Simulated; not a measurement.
# Ru: response to strain

Ru is deformed so: zz strain of -1 %. What stress and forces result, by LAPW, PAW and all-electron datasets made for the crystal?

Computed with an electronic-structure code (DFT PBEsol, scalar-relativistic, unless a step's input says otherwise).

**1. The system as given**

Symmetry: P6_3/mmc, No. 194, hexagonal system. The conventional cell has a = 2.706 Å, b = 2.706 Å, c = 4.282 Å, α = 90.00°, β = 90.00°, γ = 120.00°. Ru (site symmetry -6m2) is surrounded by 12 Ru at 2.65 to 2.71 Å.

As a file:

```xyz
2
Lattice="2.7058 0.0000 0.0000 -1.3529 2.3433 0.0000 0.0000 0.0000 4.2819" Properties=species:S:1:pos:R:3 pbc="T T T"
Ru    0.0000    1.5622    1.0705
Ru    1.3529    0.7811    3.2114
```

Atoms are numbered in the order of the input: Ru1, Ru2.

**2. After the deformation**

Space group P6_3/mmc before, P6_3/mmc after.

**3. Full-potential LAPW**

input.yaml

```yaml
crystal:
  lattice:
    - [2.7057993342, 0.0, 0.0]
    - [-1.3528996671, 2.343290961, 0.0]
    - [0.0, 0.0, 4.239081]
  atoms:
    - { symbol: Ru, position: [0.3333333333, 0.6666666667, 0.25] }
    - { symbol: Ru, position: [0.6666666667, 0.3333333333, 0.75] }
kpoints:
  mp_grid: { grid: [14, 14, 8] }
  band_path:
    path:
      - [0.0, 0.0, 0.0]
      - [0.5, 0.0, 0.0]
      - [0.3333333333, 0.3333333333, 0.0]
      - [0.0, 0.0, 0.0]
      - [0.0, 0.0, 0.5]
      - [0.5, 0.0, 0.5]
      - [0.3333333333, 0.3333333333, 0.5]
      - [0.0, 0.0, 0.5]
      - [0.5, 0.0, 0.5]
    npoints: 5
scf:
  occupations: { method: fermi_dirac, width: 0.03 }
hamiltonian:
  xc: pbesol
  pseudopotentials: { kind: all_electron, lapw: { basis_error: 0.0005 } }
output:
  forces: true
  stress: true
  eigenvalues: true
```

On the command line:

```
> dft run input.yaml --threads 1 --pin off --max-ram 3072MiB --backend cpu --events-out ev --progress --plain --runs-dir out
```

Log, shortened:

```text
LAPW: plane waves up to 8.954 Å⁻¹, error target 5.0e-4 eV per atom; small_component_spin mean_spin; Ru in spheres of 1.317 Å, 32 of its electrons in bands, Dirac shells []
[...]
Pseudopotentials: kind: all_electron
Pseudopotential: Ru, LAPW, valence charge 32, Koelling and Harmon's equation, gaussian nucleus
Functional definition: PBEsol
[...]
Crystal: 2 atoms, lattice volume = 26.878 Å³
Basis set: ecut = 305.4308893806537 eV, 313 PW (Γ), exchange–correlation at level 2
Bands: 39, of which v1, the nominal top of the filled ones, is band 32 counted from 1 (31 counted from 0)
Symmetry: 24 space group operations
Space group: P63/mmc (ITA 194), of the structure as read, at distance tolerance 3.0e-5 Å
k-points: 120 of 1568
[...]
SCF iter   1: F=—  HF=-246467.382690 eV  |F-HF|=—  |Δ(HF+E_count)|=         —  Δρ=5.23e-2  dr2=3.62e-1  ethr=5.64e-4  ⟨swp⟩=2.6  Hψ=28749  notcnv=0
[...]
SCF iter   8: F=-246466.032318 eV  HF=-246466.032318 eV  |F-HF|=6.13e-8  |Δ(HF+E_count)|=   3.07e-7  Δρ=1.33e-5  dr2=5.03e-8  ethr=8.29e-10  ⟨swp⟩=2.0  Hψ=13592  notcnv=0
[...]
NSCF: frozen V_eff on 41 k-points
SCF converged after 8 iterations
Free energy (F): -246466.032318 eV
[...]
E sigma→0 (E₀):  -246466.029123 eV
Entropy (-TS):   -0.006390 eV (-3.195 meV/atom)
Fermi energy:    25.930574 eV
[...]
--- Forces (eV/Å), atoms counted from 1 ---
  atom   1  Ru     0.00000000    -0.00000000     0.00000000
  atom   2  Ru    -0.00000000     0.00000000     0.00000000
[...]
--- Stress (GPa, compression-positive) ---
       -3.828412       0.000000      -0.000000
        0.000000      -3.828412      -0.000000
       -0.000000      -0.000000      -0.880111
  P = ⅓ Tr σ = -2.8456 GPa (-28.456 kbar)
--- Band table (eV; the first three rows and the last of 120) ---
[...]
```

Run time: 49 s. Hardware: 1 thread of Arm Neoverse V2, shared host; peak memory 0.53 GiB.

In short: pressure -2.85 GPa; no gap.

**4. PAW with frozen cores**

input.yaml

```yaml
crystal:
  lattice:
    - [2.7057993342, 0.0, 0.0]
    - [-1.3528996671, 2.343290961, 0.0]
    - [0.0, 0.0, 4.239081]
  atoms:
    - { symbol: Ru, position: [0.3333333333, 0.6666666667, 0.25] }
    - { symbol: Ru, position: [0.6666666667, 0.3333333333, 0.75] }
kpoints:
  mp_grid: { grid: [14, 14, 8] }
scf:
  occupations: { method: fermi_dirac, width: 0.03 }
hamiltonian:
  xc: pbesol
  pseudopotentials: { kind: paw }
output:
  forces: true
  stress: true
  eigenvalues: true
  efg: { contact_densities: true }
  write_density: true
  write_potential: true
  elf: true
  volumetric_format: npy
```

On the command line:

```
> dft run input.yaml --threads 1 --pin off --max-ram 3072MiB --backend cpu --events-out ev --progress --plain --runs-dir out
```

Log, shortened:

```text
Ru: output.efg is read without spin–orbit coupling, which moves field gradients at and beside such atoms by some per cent and up to a factor of two; PAW files take it under magnetization.noncollinear and magnetization.spin_orbit
[...]
Pseudopotentials: kind: paw
Pseudopotential: Ru, paw, valence charge 16, recommended cutoff 420 eV (normal)
[... 1 set-up line as earlier in the session ...]
[...]
Crystal: 2 atoms, lattice volume = 26.878 Å³
Basis set: ecut = 420 eV, 537 PW (Γ), exchange–correlation on 40×40×60 points (8 copies of the dense FFT grid, shifted against one another)
Bands: 20, of which v1, the nominal top of the filled ones, is band 16 counted from 1 (15 counted from 0)
[... 2 set-up lines as earlier in the session ...]
k-points: 120 of 1568
[...]
  atom   2  Ru    -0.00000000     0.00000000     0.00000000
[...]
--- Stress (GPa, compression-positive) ---
       -3.816069       0.000000       0.000000
        0.000000      -3.816069       0.000000
        0.000000       0.000000      -0.839238
  P = ⅓ Tr σ = -2.8238 GPa (-28.238 kbar)
--- PAW observables at the nuclei: V_zz in 10²¹ V/m², potentials from the cell's mean, atoms counted from 1 ---
  atom   1  Ru V_zz =    -1.311880   η = 0.0000   by run symmetry: allowed
            electrostatic potential = -6805.589391 V   contact ρ = 718384.601121 e/Å³
  atom   2  Ru V_zz =    -1.311880   η = 0.0000   by run symmetry: allowed
            electrostatic potential = -6805.589391 V   contact ρ = 718384.601121 e/Å³
--- Band table (eV; the first three rows and the last of 120) ---
  k-point 0: bands = ["-49.4169", "-49.1928", "-19.9646", "-18.9849", "-18.9849", "-18.7985", "-18.7985", "-18.7464", "15.5532", "17.3399", "21.0134", "21.0134", "21.2965", "21.7355", "21.7355", "22.1794", "22.1794", "24.8826", "24.8826", "25.0341"]
[...]
```

Wall time 5 s (1 thread of Arm Neoverse V2, shared host); peak memory 0.36 GiB.

Read from it: pressure -2.82 GPa; no gap; Vzz Ru1 -1.31 (η = 0.00) (10²¹ V/m²).

Density in a lattice plane of the grid's cell (edges 2.71 and 4.24 Å, at 0.333 of the third edge), which holds Ru.

Ten even steps from ' ' (0.30 e/Å³) to '@' (9.90 e/Å³):
```
                    ....        
                ..::------::..  
              ::==++**##**==::..
            ..--**%%@@@@%%**==::
            ..==**@@@@@@@@##++::
            ..--**%%@@@@%%**==::
              ::==++**##**==::..
                ..::------::..  
                    ....        
                                
                                
                                
                                
  ........                      
  ..........                    
  ........                      
                                
                                
                                
                                
```
Columns run along the first of these edges and rows up along the second, over one cell in 16 and 20 even steps from the bottom left corner. Atoms in the plane (fractional): Ru at (0.67, 0.75).

ELF in the same plane.

Ten even steps from '0' (0.21) to '9' (0.67):
```
1111110112333210
0111101367887641
1011113699999974
2011114898557996
2111125996215897
2011114898557996
1011113699999974
0111101367887641
1111110112333210
1110111100000011
1000001221111121
0000000122222210
1223211011222100
2345431001111000
2455532001111001
2345431001111000
1223211011222100
0000000122222210
1000001221111121
1110111100000011
```
Columns run along the first of these edges and rows up along the second, over one cell in 16 and 20 even steps from the bottom left corner. Atoms in the plane (fractional): Ru at (0.67, 0.75).

Both are smooth fields of the valence electrons: close to the nuclei they are not physical.

**5. Datasets made for this crystal**

input.yaml: that of step 4 with these lines changed.

```diff
@@ -14,3 +14,3 @@
   xc: pbesol
-  pseudopotentials: { kind: paw }
+  pseudopotentials: { kind: all_electron, datasets: crystal }
 output:
@@ -20,5 +20 @@
   efg: { contact_densities: true }
-  write_density: true
-  write_potential: true
-  elf: true
-  volumetric_format: npy
```

On the command line:

```
> dft run input.yaml --threads 1 --pin off --max-ram 3072MiB --backend cpu --events-out ev --progress --plain --runs-dir out
```

Log, shortened:

```text
[...]
band count auto-derived: 13 (N_el = 16.0; filled up to band 8; 12 by the electrons, moments and atoms)
Ru: output.efg is read without spin–orbit coupling, which moves field gradients at and beside such atoms by some per cent and up to a factor of two; PAW files take it under magnetization.noncollinear and magnetization.spin_orbit
[...]
[... 1 set-up line as earlier in the session ...]
Pseudopotential: Ru, paw, valence charge 16, recommended cutoff 320 eV (normal), Koelling and Harmon's equation, gaussian nucleus
[... 1 set-up line as earlier in the session ...]
[...]
Crystal: 2 atoms, lattice volume = 26.878 Å³
Basis set: ecut = 320 eV, 325 PW (Γ), exchange–correlation on 32×32×50 points (8 copies of the dense FFT grid, shifted against one another)
Bands: 13, of which v1, the nominal top of the filled ones, is band 8 counted from 1 (7 counted from 0)
[... 1 set-up line as earlier in the session ...]
[...]
  atom   1  Ru     0.00000000    -0.00000000     0.00000000
  atom   2  Ru     0.00000000     0.00000000     0.00000000
[...]
--- Stress (GPa, compression-positive) ---
       -3.827979       0.000000       0.000000
        0.000000      -3.827979      -0.000000
        0.000000      -0.000000      -0.880708
  P = ⅓ Tr σ = -2.8456 GPa (-28.456 kbar)
  It holds what live shells' own plane waves past their cutoff add
--- PAW observables at the nuclei: V_zz in 10²¹ V/m², potentials from the cell's mean, atoms counted from 1 ---
  atom   1  Ru V_zz =    -1.473654   η = 0.0000   by run symmetry: allowed
            electrostatic potential = -6803.920325 V   contact ρ = 718413.023511 e/Å³
  atom   2  Ru V_zz =    -1.473654   η = 0.0000   by run symmetry: allowed
            electrostatic potential = -6803.920325 V   contact ρ = 718413.023511 e/Å³
--- Band table (eV; the first three rows and the last of 120) ---
  k-point 0: bands = ["17.8188", "19.6063", "23.2815", "23.2815", "23.5652", "24.0036", "24.0036", "24.4478", "24.4478", "27.1513", "27.1513"]
[...]
```

Run time: 12 s. Hardware: 1 thread of Arm Neoverse V2, shared host; peak memory 0.5 GiB.

Result: pressure -2.85 GPa; no gap; Vzz Ru1 -1.47 (η = 0.00) (10²¹ V/m²).

**6. Side by side**

Stress (GPa, compression positive):

```
          method     xx     yy     zz    yz    xz    xy
            LAPW  -3.83  -3.83  -0.88  0.00  0.00  0.00
             PAW  -3.82  -3.82  -0.84  0.00  0.00  0.00
crystal datasets  -3.83  -3.83  -0.88  0.00  0.00  0.00
```

```
          method  pressure (GPa)  Vzz Ru1 (10²¹ V/m²)  SCF cycles, all passes
            LAPW           -2.85                    –                       8
             PAW           -2.82                -1.31                       6
crystal datasets           -2.85                -1.47                       8
```

**7. What came out**

| quantity | value |
| --- | --- |
| pressure | LAPW -2.85, PAW -2.82, crystal datasets -2.85 GPa |
| largest shear or deviatoric stress (LAPW) | 1.97 GPa |

What this shows: The largest part of the stress beyond the pressure is 1.97 GPa in size, in the zz component; the atoms are carried along and not relaxed. No run of the undeformed cell stands beside it, so the pressure holds what the given cell had before the change. PAW: stress within 0.04 GPa of LAPW. Crystal datasets: stress within 0.01 GPa of LAPW.
